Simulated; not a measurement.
# Ca3LuH2: what a guessed cell relaxes into, part 2 of 3

The task: take a trial cell of Ca3LuH2 to zero force and stress.

DFT PBE, scalar-relativistic, plane waves, PAW. The steps go on from the part before.

## Step 3: Rough relaxation on the coarse mesh

File input.yaml:

```yaml
crystal:
  lattice:
    - [5.4816948, 0.0, 0.0]
    - [-2.7408474, 4.74728696, 0.0]
    - [0.0, 0.0, 4.55914122]
  atoms:
    - { symbol: Ca, position: [0.5, 0.0, 0.5] }
    - { symbol: Ca, position: [0.0, 0.5, 0.5] }
    - { symbol: Ca, position: [0.5, 0.5, 0.5] }
    - { symbol: Lu, position: [0.0, 0.0, 0.0] }
    - { symbol: H, position: [0.33333333, 0.66666667, 0.0] }
    - { symbol: H, position: [0.66666667, 0.33333333, 0.0] }
basis:
  ecutwfc: 420
kpoints:
  mp_grid: { grid: [6, 6, 4] }
hamiltonian:
  xc: pbe
scf:
  occupations: { method: gaussian, width: 0.1 }
  lower_state_search: "off"
output:
  forces: true
  stress: true
  eigenvalues: true
relax:
  adjacent_minimum: "off"
  f_tol: 0.04
  max_steps: 70
  cell: { stress_tol: 0.4 }
```

On the command line:

```console
$ dft run input.yaml --threads 1 --pin off --max-ram 2048MiB --backend cpu --events-out ev --progress --plain --runs-dir out
```

What it wrote:

```text
Warning: RAYON_NUM_THREADS=1 ignored (pool sized by the plan → 1); use --threads N
Engine: dft, aarch64-unknown-linux-gnu
Pseudopotentials: kind: paw
Pseudopotential: Ca, paw, valence charge 10, recommended cutoff 420 eV (normal), Ca.paw
Pseudopotential: Lu, paw, valence charge 25, recommended cutoff 420 eV (normal), Lu.paw
Pseudopotential: H, paw, valence charge 1, recommended cutoff 420 eV (normal), H.paw
Functional definition: PBE
  parameter kappa = 0.804
  parameter beta = 0.06672455060314922
  exchange = pbe_x(kappa = kappa, mu = beta*pi^2/3)
  correlation = pbe_c(beta = beta)
Crystal: 6 atoms, lattice volume = 118.643 Å³
Basis set: ecut = 420 eV, 2301 PW (Γ), exchange–correlation on 80×80×64 points (8 copies of the dense FFT grid, shifted against one another)
Bands: 35, of which v1, the nominal top of the filled ones, is band 29 counted from 1 (28 counted from 0)
Symmetry: 24 space group operations
Space group: P6/mmm (ITA 191), of the structure as read, at distance tolerance 4.9e-5 Å
k-points: 21 of 144
Non-local potential: Ca, projectors of the file, l = 0: 3, l = 1: 2, l = 2: 2
Non-local potential: Lu, projectors of the file, l = 0: 3, l = 1: 2, l = 2: 2, l = 3: 3
Non-local potential: H, projectors of the file, l = 0: 2, l = 1: 1
PAW form: soft (Blöchl's): semilocal exchange-correlation on the pseudo side does not see the compensation charge
PAW one-centre angular grid: Ca, 110 points (default); XC on 64 Gauss nodes
PAW one-centre angular grid: Lu, 590 points (default); XC on 64 Gauss nodes
PAW one-centre angular grid: H, 110 points (default); XC on 64 Gauss nodes
Initial density: superposition of atomic densities (neutral atoms: chi_scale 0, normalization atom), corrected by the library's trained network
Initial wavefunctions: pseudopotential atomic-orbital guess
Functional: x = pbe(κ = 0.804, μ = 0.2195149727645171), c = pbe(β = 0.06672455060314922)
SCF iter   1: F=—  HF=-20209.423332 eV  |F-HF|=—  |Δ(HF+E_count)|=         —  Δρ=4.70e-3  dr2=5.38e-2  ethr=1.77e-3  ⟨swp⟩=10.0  Hψ=3647  notcnv=0
preconditioner: auto → Kerker (q_TF=auto, 2.415 Å⁻¹)  [metal: Δε(μ)=0.032 eV  Ē_g=5.305 eV  σ=0.100 eV  W_gap=0.18  n_scr=26 (ndim 8)  ℏωp=17.0 eV  f_vac=0.000  D(μ)=9.35/eV (n_scr^D=118)]
SCF iter   2: F=—  HF=-20209.418708 eV  |F-HF|=—  |Δ(HF+E_count)|=   4.62e-3  Δρ=2.93e-3  dr2=1.99e-2  ethr=9.43e-5  ⟨swp⟩=1.5  Hψ=943  notcnv=0  defer=1
SCF iter   3: F=—  HF=-20209.420423 eV  |F-HF|=—  |Δ(HF+E_count)|=   1.72e-3  Δρ=1.87e-3  dr2=4.96e-3  ethr=3.49e-5  ⟨swp⟩=2.0  Hψ=1246  notcnv=0  defer=1
SCF iter   4: F=—  HF=-20209.415705 eV  |F-HF|=—  |Δ(HF+E_count)|=   4.72e-3  Δρ=7.00e-4  dr2=8.32e-4  ethr=8.71e-6  ⟨swp⟩=2.1  Hψ=1501  notcnv=0  defer=1
SCF iter   5: F=—  HF=-20209.415648 eV  |F-HF|=—  |Δ(HF+E_count)|=   5.67e-5  Δρ=3.05e-4  dr2=1.12e-4  ethr=1.46e-6  ⟨swp⟩=2.0  Hψ=805  notcnv=0  defer=1
SCF iter   6: F=—  HF=-20209.415647 eV  |F-HF|=—  |Δ(HF+E_count)|=   9.53e-7  Δρ=5.52e-5  dr2=3.68e-6  ethr=1.96e-7  ⟨swp⟩=2.6  Hψ=1150  notcnv=0  defer=1
SCF iter   7: F=—  HF=-20209.415638 eV  |F-HF|=—  |Δ(HF+E_count)|=   9.53e-6  Δρ=1.80e-5  dr2=5.32e-7  ethr=6.46e-9  ⟨swp⟩=2.0  Hψ=1307  notcnv=0  defer=1
SCF iter   8: F=—  HF=-20209.415638 eV  |F-HF|=—  |Δ(HF+E_count)|=   1.15e-7  Δρ=4.24e-6  dr2=2.87e-8  ethr=1.75e-10  ⟨swp⟩=9.4  Hψ=4306  notcnv=0
SCF iter   9: F=-20209.415638 eV  HF=-20209.415638 eV  |F-HF|=2.62e-9  |Δ(HF+E_count)|=   1.72e-9  Δρ=1.67e-6  dr2=5.34e-9  ethr=5.03e-11  ⟨swp⟩=4.2  Hψ=2586  notcnv=0
SCF 1 converged in 9 iterations: F = -20209.415638 eV  dr2 = 5.34e-9
relax step   1: F+E_penalty+E_count = -20209.41563803 eV  Δ(F+E_penalty+E_count) = +0.000e0 eV  max|allowed force component| = 5.782e-19 eV/Å  Δτ_max = 0.0000 Å  P = +9.325 GPa  Ω = 118.643 Å³  (9 SCF iters, dr2 threshold 1.00e-7 eV, accepted)
Crystal: 6 atoms, lattice volume = 126.784 Å³
Basis set: ecut = 420 eV, 2547 PW (Γ), exchange–correlation on 80×80×64 points (8 copies of the dense FFT grid, shifted against one another)
Initial density: handed on by an earlier stage of this run
Initial wavefunctions: those handed on with the density
iter 1 solved again at ethr=6.12e-4 eV; its pass at ethr=3.10e-3 eV (dr2=3.49e-1 eV) is discarded
SCF iter   1: F=—  HF=-20210.887204 eV  |F-HF|=—  |Δ(HF+E_count)|=         —  Δρ=9.24e-3  dr2=3.50e-1  ethr=6.12e-4  ⟨swp⟩=2.0  Hψ=6056  notcnv=0
preconditioner: auto → Kerker (q_TF=auto, 2.388 Å⁻¹)  [metal: Δε(μ)=0.013 eV  Ē_g=5.494 eV  σ=0.100 eV  W_gap=0.07  n_scr=26 (ndim 8)  ℏωp=16.5 eV  f_vac=0.000  D(μ)=6.95/eV (n_scr^D=70)]
SCF iter   2: F=—  HF=-20210.836449 eV  |F-HF|=—  |Δ(HF+E_count)|=   5.08e-2  Δρ=4.23e-3  dr2=6.58e-2  ethr=6.12e-4  ⟨swp⟩=3.3  Hψ=1035  notcnv=0
SCF iter   3: F=—  HF=-20210.828856 eV  |F-HF|=—  |Δ(HF+E_count)|=   7.59e-3  Δρ=1.42e-3  dr2=4.37e-3  ethr=1.15e-4  ⟨swp⟩=2.2  Hψ=1232  notcnv=0  defer=4
SCF iter   4: F=—  HF=-20210.827050 eV  |F-HF|=—  |Δ(HF+E_count)|=   1.81e-3  Δρ=1.31e-3  dr2=3.61e-3  ethr=7.67e-6  ⟨swp⟩=3.0  Hψ=1535  notcnv=0  defer=4
SCF iter   5: F=—  HF=-20210.826674 eV  |F-HF|=—  |Δ(HF+E_count)|=   3.76e-4  Δρ=7.28e-4  dr2=1.19e-3  ethr=6.33e-6  ⟨swp⟩=3.0  Hψ=1679  notcnv=0  defer=4
SCF iter   6: F=—  HF=-20210.826310 eV  |F-HF|=—  |Δ(HF+E_count)|=   3.65e-4  Δρ=3.14e-4  dr2=2.19e-4  ethr=2.09e-6  ⟨swp⟩=2.9  Hψ=1603  notcnv=0  defer=3
SCF iter   7: F=—  HF=-20210.826285 eV  |F-HF|=—  |Δ(HF+E_count)|=   2.49e-5  Δρ=9.23e-5  dr2=1.16e-5  ethr=3.85e-7  ⟨swp⟩=2.9  Hψ=1407  notcnv=0  defer=3
SCF iter   8: F=—  HF=-20210.826283 eV  |F-HF|=—  |Δ(HF+E_count)|=   2.00e-6  Δρ=4.67e-5  dr2=3.63e-6  ethr=2.04e-8  ⟨swp⟩=3.2  Hψ=1721  notcnv=0  defer=3
SCF iter   9: F=-20210.826282 eV  HF=-20210.826282 eV  |F-HF|=7.81e-8  |Δ(HF+E_count)|=   7.56e-7  Δρ=4.95e-6  dr2=4.93e-8  ethr=1.05e-9  ⟨swp⟩=12.9  Hψ=6256  notcnv=0
SCF 2 converged in 9 iterations: F = -20210.826282 eV  dr2 = 4.93e-8
relax step   2: F+E_penalty+E_count = -20210.82628205 eV  Δ(F+E_penalty+E_count) = -1.411e0 eV  max|allowed force component| = 4.427e-19 eV/Å  Δτ_max = 0.0000 Å  P = +6.207 GPa  Ω = 126.784 Å³  energy of the carried Pulay correction = -2.129e-3 eV  (9 SCF iters, dr2 threshold 6.00e-7 eV, accepted)
Crystal: 6 atoms, lattice volume = 131.425 Å³
Basis set: ecut = 420 eV, 2553 PW (Γ), exchange–correlation on 80×80×64 points (8 copies of the dense FFT grid, shifted against one another)
iter 1 solved again at ethr=2.62e-4 eV; its pass at ethr=3.10e-3 eV (dr2=1.49e-1 eV) is discarded
SCF iter   1: F=—  HF=-20212.185070 eV  |F-HF|=—  |Δ(HF+E_count)|=         —  Δρ=6.88e-3  dr2=1.50e-1  ethr=2.62e-4  ⟨swp⟩=2.4  Hψ=6374  notcnv=0
preconditioner: auto → Kerker (q_TF=auto, 2.374 Å⁻¹)  [metal: Δε(μ)=0.051 eV  Ē_g=5.491 eV  σ=0.100 eV  W_gap=0.28  n_scr=26 (ndim 8)  ℏωp=16.2 eV  f_vac=0.000  D(μ)=6.32/eV (n_scr^D=56)]
SCF iter   2: F=—  HF=-20212.163714 eV  |F-HF|=—  |Δ(HF+E_count)|=   2.14e-2  Δρ=3.98e-3  dr2=4.81e-2  ethr=2.62e-4  ⟨swp⟩=2.1  Hψ=870  notcnv=0
SCF iter   3: F=—  HF=-20212.160224 eV  |F-HF|=—  |Δ(HF+E_count)|=   3.49e-3  Δρ=1.21e-3  dr2=2.05e-3  ethr=8.44e-5  ⟨swp⟩=2.7  Hψ=1315  notcnv=0  defer=2
SCF iter   4: F=—  HF=-20212.158138 eV  |F-HF|=—  |Δ(HF+E_count)|=   2.09e-3  Δρ=1.06e-3  dr2=2.17e-3  ethr=3.60e-6  ⟨swp⟩=3.1  Hψ=1823  notcnv=0  defer=3
SCF iter   5: F=—  HF=-20212.158155 eV  |F-HF|=—  |Δ(HF+E_count)|=   1.70e-5  Δρ=7.78e-4  dr2=1.64e-3  ethr=3.60e-6  ⟨swp⟩=3.2  Hψ=1829  notcnv=0  defer=3
SCF iter   6: F=—  HF=-20212.157797 eV  |F-HF|=—  |Δ(HF+E_count)|=   3.58e-4  Δρ=3.25e-4  dr2=2.73e-4  ethr=2.87e-6  ⟨swp⟩=2.0  Hψ=1106  notcnv=0  defer=2
SCF iter   7: F=—  HF=-20212.157775 eV  |F-HF|=—  |Δ(HF+E_count)|=   2.22e-5  Δρ=6.83e-5  dr2=7.07e-6  ethr=4.80e-7  ⟨swp⟩=3.4  Hψ=1685  notcnv=0  defer=2
SCF iter   8: F=—  HF=-20212.157773 eV  |F-HF|=—  |Δ(HF+E_count)|=   2.19e-6  Δρ=2.43e-5  dr2=1.24e-6  ethr=1.24e-8  ⟨swp⟩=3.5  Hψ=1896  notcnv=0  defer=2
SCF iter   9: F=-20212.157772 eV  HF=-20212.157772 eV  |F-HF|=1.46e-7  |Δ(HF+E_count)|=   2.27e-7  Δρ=8.48e-6  dr2=1.74e-7  ethr=1.05e-9  ⟨swp⟩=13.0  Hψ=5101  notcnv=0
SCF 3 converged in 9 iterations: F = -20212.157772 eV  dr2 = 1.74e-7
relax step   3: F+E_penalty+E_count = -20212.15777220 eV  Δ(F+E_penalty+E_count) = -1.331e0 eV  max|allowed force component| = 3.554e-19 eV/Å  Δτ_max = 0.0000 Å  P = +4.005 GPa  Ω = 131.425 Å³  energy of the carried Pulay correction = -3.260e-3 eV  (9 SCF iters, dr2 threshold 6.00e-7 eV, accepted)
[... from here on, the SCF cycles and remarks between the steps are left out ...]
relax step   4: F+E_penalty+E_count = -20213.14053748 eV  Δ(F+E_penalty+E_count) = -9.828e-1 eV  max|allowed force component| = 7.228e-20 eV/Å  Δτ_max = 0.0000 Å  P = +2.984 GPa  Ω = 132.608 Å³  energy of the carried Pulay correction = -3.519e-3 eV  (8 SCF iters, dr2 threshold 6.00e-7 eV, accepted)
relax step   5: F+E_penalty+E_count = -20213.88823788 eV  Δ(F+E_penalty+E_count) = -7.477e-1 eV  max|allowed force component| = 1.197e-19 eV/Å  Δτ_max = 0.0000 Å  P = +2.364 GPa  Ω = 132.226 Å³  energy of the carried Pulay correction = -3.397e-3 eV  (8 SCF iters, dr2 threshold 6.00e-7 eV, accepted)
relax step   6: F+E_penalty+E_count = -20214.48456878 eV  Δ(F+E_penalty+E_count) = -5.963e-1 eV  max|allowed force component| = 3.042e-19 eV/Å  Δτ_max = 0.0000 Å  P = +1.366 GPa  Ω = 132.660 Å³  energy of the carried Pulay correction = -3.470e-3 eV  (8 SCF iters, dr2 threshold 6.00e-7 eV, accepted)
relax step   7: F+E_penalty+E_count = -20214.76099442 eV  Δ(F+E_penalty+E_count) = -2.764e-1 eV  max|allowed force component| = 9.396e-19 eV/Å  Δτ_max = 0.0000 Å  P = +0.744 GPa  Ω = 131.184 Å³  energy of the carried Pulay correction = -3.078e-3 eV  (7 SCF iters, dr2 threshold 6.00e-7 eV, accepted)
relax step   8: F+E_penalty+E_count = -20214.77736177 eV  Δ(F+E_penalty+E_count) = -1.637e-2 eV  max|allowed force component| = 3.945e-19 eV/Å  Δτ_max = 0.0000 Å  P = +0.222 GPa  Ω = 131.572 Å³  energy of the carried Pulay correction = -3.161e-3 eV  (7 SCF iters, dr2 threshold 6.00e-7 eV, accepted)
relax step   9: F+E_penalty+E_count = -20214.78066121 eV  Δ(F+E_penalty+E_count) = -3.299e-3 eV  max|allowed force component| = 1.024e-18 eV/Å  Δτ_max = 0.0000 Å  P = +0.107 GPa  Ω = 132.274 Å³  energy of the carried Pulay correction = -3.337e-3 eV  (6 SCF iters, dr2 threshold 6.00e-7 eV, accepted)
relax step  10: F+E_penalty+E_count = -20214.90805165 eV  Δ(F+E_penalty+E_count) = -1.274e-1 eV  max|allowed force component| = 1.027e-18 eV/Å  Δτ_max = 0.0000 Å  P = +1.321 GPa  Ω = 132.274 Å³  stress off target by 1.91e0 GPa  SCF on the basis re-selected at this cell (its energy is not comparable with the rows above)  (8 SCF iters)
relax step  11: F+E_penalty+E_count = -20214.93576414 eV  Δ(F+E_penalty+E_count) = -2.771e-2 eV  max|allowed force component| = 1.747e-19 eV/Å  Δτ_max = 0.0000 Å  P = +0.354 GPa  Ω = 136.178 Å³  energy of the carried Pulay correction = -1.041e-3 eV  (7 SCF iters, dr2 threshold 6.00e-7 eV, accepted)
relax step  12: F+E_penalty+E_count = -20214.93779675 eV  Δ(F+E_penalty+E_count) = -2.033e-3 eV  max|allowed force component| = 3.945e-19 eV/Å  Δτ_max = 0.0000 Å  P = -0.053 GPa  Ω = 137.963 Å³  energy of the carried Pulay correction = -1.553e-3 eV  (7 SCF iters, dr2 threshold 6.00e-7 eV, accepted)
iter 1 solved again at ethr=4.74e-7 eV; its pass at ethr=3.10e-3 eV (dr2=2.70e-4 eV) is discarded
SCF iter   1: F=—  HF=-20214.939314 eV  |F-HF|=—  |Δ(HF+E_count)|=         —  Δρ=1.18e-4  dr2=1.25e-6  ethr=4.74e-7  ⟨swp⟩=3.7  Hψ=6653  notcnv=0
preconditioner: auto → Kerker (q_TF=auto, 2.355 Å⁻¹)  [metal: Δε(μ)=0.016 eV  Ē_g=5.315 eV  σ=0.100 eV  W_gap=0.09  n_scr=32 (ndim 8)  ℏωp=15.8 eV  f_vac=0.000  D(μ)=6.89/eV (n_scr^D=68)]
SCF iter   2: F=—  HF=-20214.939382 eV  |F-HF|=—  |Δ(HF+E_count)|=   6.84e-5  Δρ=6.25e-5  dr2=6.45e-7  ethr=2.19e-9  ⟨swp⟩=3.0  Hψ=1762  notcnv=0
SCF iter   3: F=—  HF=-20214.939398 eV  |F-HF|=—  |Δ(HF+E_count)|=   1.59e-5  Δρ=3.37e-5  dr2=1.15e-7  ethr=1.13e-9  ⟨swp⟩=2.6  Hψ=1398  notcnv=0
SCF iter   4: F=—  HF=-20214.939405 eV  |F-HF|=—  |Δ(HF+E_count)|=   6.86e-6  Δρ=2.01e-6  dr2=3.98e-9  ethr=2.02e-10  ⟨swp⟩=2.1  Hψ=1291  notcnv=0
SCF iter   5: F=-20214.939405 eV  HF=-20214.939405 eV  |F-HF|=4.15e-10  |Δ(HF+E_count)|=   5.66e-9  Δρ=6.37e-7  dr2=4.66e-10  ethr=6.74e-12  ⟨swp⟩=9.3  Hψ=4590  notcnv=0
SCF 13 converged in 5 iterations: F = -20214.939405 eV  dr2 = 4.66e-10
relax step  13: F+E_penalty+E_count = -20214.93940522 eV  Δ(F+E_penalty+E_count) = -1.608e-3 eV  max|allowed force component| = 4.457e-19 eV/Å  Δτ_max = 0.0000 Å  P = -0.053 GPa  Ω = 137.963 Å³  stress off target by 7.25e-2 GPa  SCF on the basis re-selected at this cell (its energy is not comparable with the rows above)  (5 SCF iters)
basis re-selected at this cell: Δ(F+E_penalty+E_count) = -1.608e-3 eV, ΔP = +0.000 GPa vs the last step (what re-selecting the basis moved, of the pressure what is left beyond the Pulay correction that the steps carried, after the strain that the cell walked since its last selection, with what the two solves' SCF thresholds leave and, on support functions, any second-order correction that the steps lacked; it is no measure of the basis error at this ecutwfc). This SCF's stress stands 7.25e-2 GPa from its target on what of the cell is left free (relax.cell.stress_tol is 4.00e-1 GPa) and its largest allowed force component is 4.46e-19 eV/Å (relax.f_tol is 4.00e-2 eV/Å): within both
SCF converged after 5 iterations
Free energy (F): -20214.939405 eV
Harris-Foulkes:  -20214.939405 eV  (|F-HF|=4.15e-10)
Internal energy: -20214.904977 eV  (E = F + TS)
E sigma→0 (E₀):  -20214.922191 eV
Entropy (-TS):   -0.034429 eV (-5.738 meV/atom)
Fermi energy:    7.992861 eV
--- Per-component energies (eV) ---
  E_band       = -586.026509
  E_kinetic    = 1274.118483
  E_local      = -10639.538818  (includes V_loc(G=0)·N_el)
  E_nonlocal   = 771.287575
  E_hartree    = 4320.818019
  E_xc         = -645.238614
  E_vxc        = -791.579124  (∫ρ·V_xc dr)
  E_paw        = -9950.110868  (= ΣΔE_a)
  E_vpaw       = 158.050248  (= ΣTr[D̂ρ^β])
  E_aug_tail   = -0.002172  (compensation charges beyond the density's cutoff)
  E_ewald      = -5346.238582
  E_smearing   = -0.034429  (= −TS)
  E_closure    = -0.000000  (closes the sum)
  Σ components = -20214.939405   (vs F -20214.939405, Δ=0.00e0)
--- Forces (eV/Å), atoms counted from 1 ---
  atom   1  Ca     0.00000000     0.00000000     0.00000000
  atom   2  Ca     0.00000000     0.00000000     0.00000000
  atom   3  Ca     0.00000000    -0.00000000     0.00000000
  atom   4  Lu    -0.00000000    -0.00000000     0.00000000
  atom   5  H      0.00000000     0.00000000     0.00000000
  atom   6  H     -0.00000000    -0.00000000    -0.00000000
  max |Σ_I F_I| component: 3.61e-20 eV/Å
--- Stress (GPa, compression-positive) ---
       -0.072454       0.000000       0.000000
       -0.000000      -0.072454      -0.000000
        0.000000      -0.000000      -0.014101
  P = ⅓ Tr σ = -0.0530 GPa (-0.530 kbar)
--- Band table (eV; the first three rows and the last of 21) ---
  k-point 0: bands = ["-48.7786", "-33.7282", "-33.6973", "-33.6973", "-19.4520", "-19.4520", "-19.1747", "-14.9711", "-14.7544", "-14.7544", "-14.6119", "-14.5995", "-14.5995", "-14.5835", "-14.5835", "-14.5576", "1.6359", "2.4835", "2.4850", "2.4850", "2.4855", "2.5256", "2.5256", "2.5424", "3.5765", "4.6454", "6.5867", "6.5867", "7.8100", "7.8100", "8.1635", "9.2093", "9.2093", "9.2727", "10.4727"]
  k-point 1: bands = ["-48.7687", "-33.7061", "-33.6761", "-33.6761", "-19.4288", "-19.4288", "-19.3890", "-14.9339", "-14.8278", "-14.7840", "-14.7840", "-14.7289", "-14.7289", "-14.5790", "-14.5790", "-14.5367", "2.4847", "2.4863", "2.4984", "2.5095", "2.5103", "2.5103", "2.5148", "2.5148", "3.4960", "5.7711", "7.5416", "7.5416", "7.6654", "7.6654", "8.5519", "9.6095", "9.6095", "10.0184", "10.0825"]
  k-point 2: bands = ["-48.7588", "-33.6839", "-33.6547", "-33.6547", "-19.5954", "-19.4056", "-19.4056", "-15.0357", "-14.9778", "-14.9778", "-14.8963", "-14.7032", "-14.7032", "-14.5583", "-14.5583", "-14.5156", "2.4692", "2.4859", "2.4872", "2.5045", "2.5045", "2.5385", "2.5385", "3.3972", "3.9103", "6.7377", "7.9124", "7.9124", "8.0159", "8.0159", "8.5088", "8.5915", "9.4687", "9.4687", "9.5500"]
  k-point 20: bands = ["-48.7588", "-33.6693", "-33.6693", "-33.6547", "-19.5957", "-19.4057", "-19.4057", "-15.0063", "-15.0063", "-14.9779", "-14.7754", "-14.7754", "-14.6394", "-14.6225", "-14.5633", "-14.5633", "2.4699", "2.4877", "2.4888", "2.5055", "2.5055", "2.5382", "2.5382", "3.6797", "3.6797", "6.6570", "7.1877", "7.1877", "8.4552", "8.4552", "8.4877", "8.9203", "8.9203", "10.1699", "10.1851"]
--- Relaxed structure (11 steps of the walk, 11 accepted, 2 SCFs on fresh bases) ---
  F+E_penalty+E_count = -20214.93940522 eV   max|allowed force component| = 4.457e-19 eV/Å   (the final SCF, on the basis selected at the relaxed cell)
  cell:  # Å, volume = 137.9633 Å³
    - [6.981659273482792, 3.9389667279034073e-33, 9.310284993226234e-34]
    - [-3.490829636741396, 6.0462942914033055, -8.355165079701953e-19]
    - [7.743390611504185e-34, -8.02403096030464e-19, 3.268252060865231]
  atoms:
    - { symbol: Ca, position: [0.5, -1.2037062152420224e-35, 0.5] }
    - { symbol: Ca, position: [3.317747439002966e-20, 0.5, 0.5] }
    - { symbol: Ca, position: [0.5, 0.5, 0.5] }
    - { symbol: Lu, position: [-7.683902702172527e-35, -5.263061463784515e-35, -7.792268275365681e-38] }
    - { symbol: H, position: [0.33333333333333337, 0.6666666666666667, -2.407412430484045e-35] }
    - { symbol: H, position: [0.6666666666666667, 0.33333333333333337, 3.611118645726067e-35] }
```

Wall time 1.7 min (1 thread of Arm Neoverse V2, shared host); peak memory 0.5 GiB.

Relaxation path:

| step | energy from step 1 (eV/cell) | largest force component (eV/Å) | pressure (GPa) | volume (Å³) |
| --- | --- | --- | --- | --- |
| 1 | 0.0000 | 0.0000 | 9.33 | 118.64 |
| 2 | -1.4106 | 0.0000 | 6.21 | 126.78 |
| 3 | -2.7421 | 0.0000 | 4.01 | 131.42 |
| 4 | -3.7249 | 0.0000 | 2.98 | 132.61 |
| 5 | -4.4726 | 0.0000 | 2.36 | 132.23 |
| 6 | -5.0689 | 0.0000 | 1.37 | 132.66 |
| 7 | -5.3454 | 0.0000 | 0.74 | 131.18 |
| 8 | -5.3617 | 0.0000 | 0.22 | 131.57 |
| 9 | -5.3650 | 0.0000 | 0.11 | 132.27 |
| 10 | -5.4924 | 0.0000 | 1.32 | 132.27 |
| 11 | -5.5201 | 0.0000 | 0.35 | 136.18 |
| 12 | -5.5222 | 0.0000 | -0.05 | 137.96 |
| 13 | -5.5238 | 0.0000 | -0.05 | 137.96 |

Step 1 is the start. Steps 10, 13 each repeat the geometry before them on a plane-wave basis chosen anew, so the energy can jump there without any move.

|  | before | after | change |
| --- | --- | --- | --- |
| a (Å) | 5.482 | 6.982 | +27.4 % |
| b (Å) | 5.482 | 6.982 | +27.4 % |
| c (Å) | 4.559 | 3.268 | -28.3 % |
| volume (Å³/atom) | 19.77 | 22.99 | +16.3 % |
| shortest distance (Å) | 2.741 | 2.595 | -5.3 % |
| space group (0.01 Å) | P6/mmm | P6/mmm | same |

The run keeps the 24 symmetry operations of the start, so it could not have lowered the symmetry.

## Step 4: Coarse relaxation, continued

The end of the coarse run is made exact in the group found at a tolerance of 0.06 Å and reduced to its primitive cell.

File input.yaml:

```yaml
crystal:
  lattice:
    - [6.9816592735, 0.0, 0.0]
    - [-3.4908296367, 6.0462942914, 0.0]
    - [0.0, 0.0, 3.2682520609]
  atoms:
    - { symbol: Ca, position: [0.5, 0.0, 0.5] }
    - { symbol: Ca, position: [0.0, 0.5, 0.5] }
    - { symbol: Ca, position: [0.5, 0.5, 0.5] }
    - { symbol: Lu, position: [0.0, 0.0, 0.0] }
    - { symbol: H, position: [0.3333333333, 0.6666666667, 0.0] }
    - { symbol: H, position: [0.6666666667, 0.3333333333, 0.0] }
basis:
  ecutwfc: 420
kpoints:
  mp_grid: { grid: [3, 3, 6] }
hamiltonian:
  xc: pbe
scf:
  occupations: { method: gaussian, width: 0.1 }
  lower_state_search: "off"
output:
  forces: true
  stress: true
  eigenvalues: true
relax:
  adjacent_minimum: "off"
  f_tol: 0.04
  max_steps: 70
  cell: { stress_tol: 0.4 }
```

On the command line:

```console
$ dft run input.yaml --threads 1 --pin off --max-ram 2048MiB --backend cpu --events-out ev --progress --plain --runs-dir out
```

What it wrote (excerpt; [...] marks lines left out):

```text
[...]
relax step   2: F+E_penalty+E_count = -20214.93159719 eV  Δ(F+E_penalty+E_count) = -2.474e-10 eV  max|allowed force component| = 1.325e-19 eV/Å  Δτ_max = 0.0000 Å  P = +0.023 GPa  Ω = 137.963 Å³  stress off target by 1.95e-1 GPa  SCF on the basis re-selected at this cell (its energy is [...]
SCF converged after 3 iterations
Free energy (F): -20214.931597 eV
[...]
E sigma→0 (E₀):  -20214.914304 eV
[...]
    - [0.0, 0.0, 3.2682520609]
  atoms:
    - { symbol: Ca, position: [0.5000000000000001, 4.0389678347315804e-28, 0.5000000000000001] }
    - { symbol: Ca, position: [2.7755575615628914e-17, 0.5, 0.5000000000000001] }
    - { symbol: Ca, position: [0.5000000000000001, 0.5, 0.5000000000000001] }
    - { symbol: Lu, position: [0.0, 0.0, 0.0] }
    - { symbol: H, position: [0.33333333333333337, 0.6666666666666667, 0.0] }
    - { symbol: H, position: [0.6666666666666667, 0.3333333333333333, 0.0] }
```

Run time: 11 s. Hardware: 1 thread of Arm Neoverse V2, shared host; peak memory 0.47 GiB.

(Continued in part 3 of 3.)
